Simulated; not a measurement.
**Na2Au: relaxation and properties**

Aim: for Na2Au, relax cell and atoms and compute bands, density of states and charges.

Method: DFT PBEsol, scalar-relativistic, plane waves, PAW.

**Measured values to compare with.**

“Na-Au intermetallic compounds formed under high pressure at room temperature”, 2011, arxiv:1107.1193 quotes, for a bulk crystal of Na2Au: lattice constant a 7.415 ± 0.005 Å; lattice constant c 5.522 ± 0.005 Å.

The results are compared with them further down.

## (1) The starting structure

The structure is tetragonal, space group I4/mcm (No. 140). The conventional cell has a = 7.417 Å, b = 7.417 Å, c = 5.522 Å, α = 90.00°, β = 90.00°, γ = 90.00°. Around Na (site symmetry m2m) lie 4 Au at 3.12 Å and 3 Na at 3.31 to 3.37 Å. Au (site symmetry 422) is surrounded by 2 Au at 2.76 Å and 8 Na at 3.12 Å.

As a file:

```
Na Au
1.0
    -3.70850    3.70850    2.76100
     3.70850   -3.70850    2.76100
     3.70850    3.70850   -2.76100
Na Au
4 2
Direct
  0.65800 0.15800 0.81600
  0.15800 0.34200 0.50000
  0.34200 0.84200 0.18400
  0.84200 0.65800 0.50000
  0.25000 0.25000 0.00000
  0.75000 0.75000 0.00000
```

Source of the structure: the Crystallography Open Database.

## (2) A first look at the start

The input, input.yaml:

```yaml
crystal:
  lattice:
    - [-3.7085, 3.7085, 2.761]
    - [3.7085, -3.7085, 2.761]
    - [3.7085, 3.7085, -2.761]
  atoms:
    - { symbol: Na, position: [0.658, 0.158, 0.816] }
    - { symbol: Na, position: [0.158, 0.342, 0.5] }
    - { symbol: Na, position: [0.342, 0.842, 0.184] }
    - { symbol: Na, position: [0.842, 0.658, 0.5] }
    - { symbol: Au, position: [0.25, 0.25, 0.0] }
    - { symbol: Au, position: [0.75, 0.75, 0.0] }
basis:
  ecutwfc: 420
kpoints:
  mp_grid: { grid: [4, 4, 4] }
hamiltonian:
  xc: pbesol
scf:
  occupations: { method: gaussian, width: 0.1 }
output:
  forces: true
  stress: true
  eigenvalues: true
```

Started as:

```console
$ dft run input.yaml --threads 2 --pin off --max-ram 5120MiB --backend cpu --events-out ev --progress --plain --runs-dir out
```

Standard output, shortened:

```text
Warning: RAYON_NUM_THREADS=2 ignored (pool sized by the plan → 2); use --threads N
[...]
Pseudopotentials: kind: paw
Pseudopotential: Na, paw, valence charge 9, recommended cutoff 420 eV (normal), Na.paw
Pseudopotential: Au, paw, valence charge 19, recommended cutoff 420 eV (normal), Au.paw
Functional definition: PBEsol
[...]
Crystal: 6 atoms, lattice volume = 151.888 Å³
Basis set: ecut = 420 eV, 2977 PW (Γ), exchange–correlation on 80×80×80 points (8 copies of the dense FFT grid, shifted against one another)
Bands: 45, of which v1, the nominal top of the filled ones, is band 37 counted from 1 (36 counted from 0)
Symmetry: 16 space group operations
Space group: I4/mcm (ITA 140), of the structure as read, at distance tolerance 5.3e-5 Å
[...]
SCF converged after 6 iterations
Free energy (F): -31919.033099 eV
[...]
E sigma→0 (E₀):  -31919.028257 eV
Entropy (-TS):   -0.009682 eV (-1.614 meV/atom)
Fermi energy:    6.482827 eV
[...]
--- Forces (eV/Å), atoms counted from 1 ---
  atom   1  Na     0.19010540     0.19010540     0.00000000
  atom   2  Na    -0.19010540     0.19010540     0.00000000
  atom   3  Na    -0.19010540    -0.19010540     0.00000000
  atom   4  Na     0.19010540    -0.19010540     0.00000000
  atom   5  Au     0.00000000     0.00000000     0.00000000
  atom   6  Au     0.00000000     0.00000000     0.00000000
[...]
--- Stress (GPa, compression-positive) ---
       -0.558018       0.000000       0.000000
        0.000000      -0.558018       0.000000
        0.000000      -0.000000      -2.762161
  P = ⅓ Tr σ = -1.2927 GPa (-12.927 kbar)
--- Band table (eV; the first three rows and the last of 13) ---
[...]
```

It took 5.2 s on 2 threads of Intel Xeon at 2.50GHz (Skylake/Cascade Lake), shared host; peak memory 0.45 GiB.

Read-out: pressure -1.3 GPa, largest force 0.27 eV/Å, gap on this mesh none (metal). By this gap the next run takes a mesh of 8×8×8.

(Continued in part 2 of 3.)
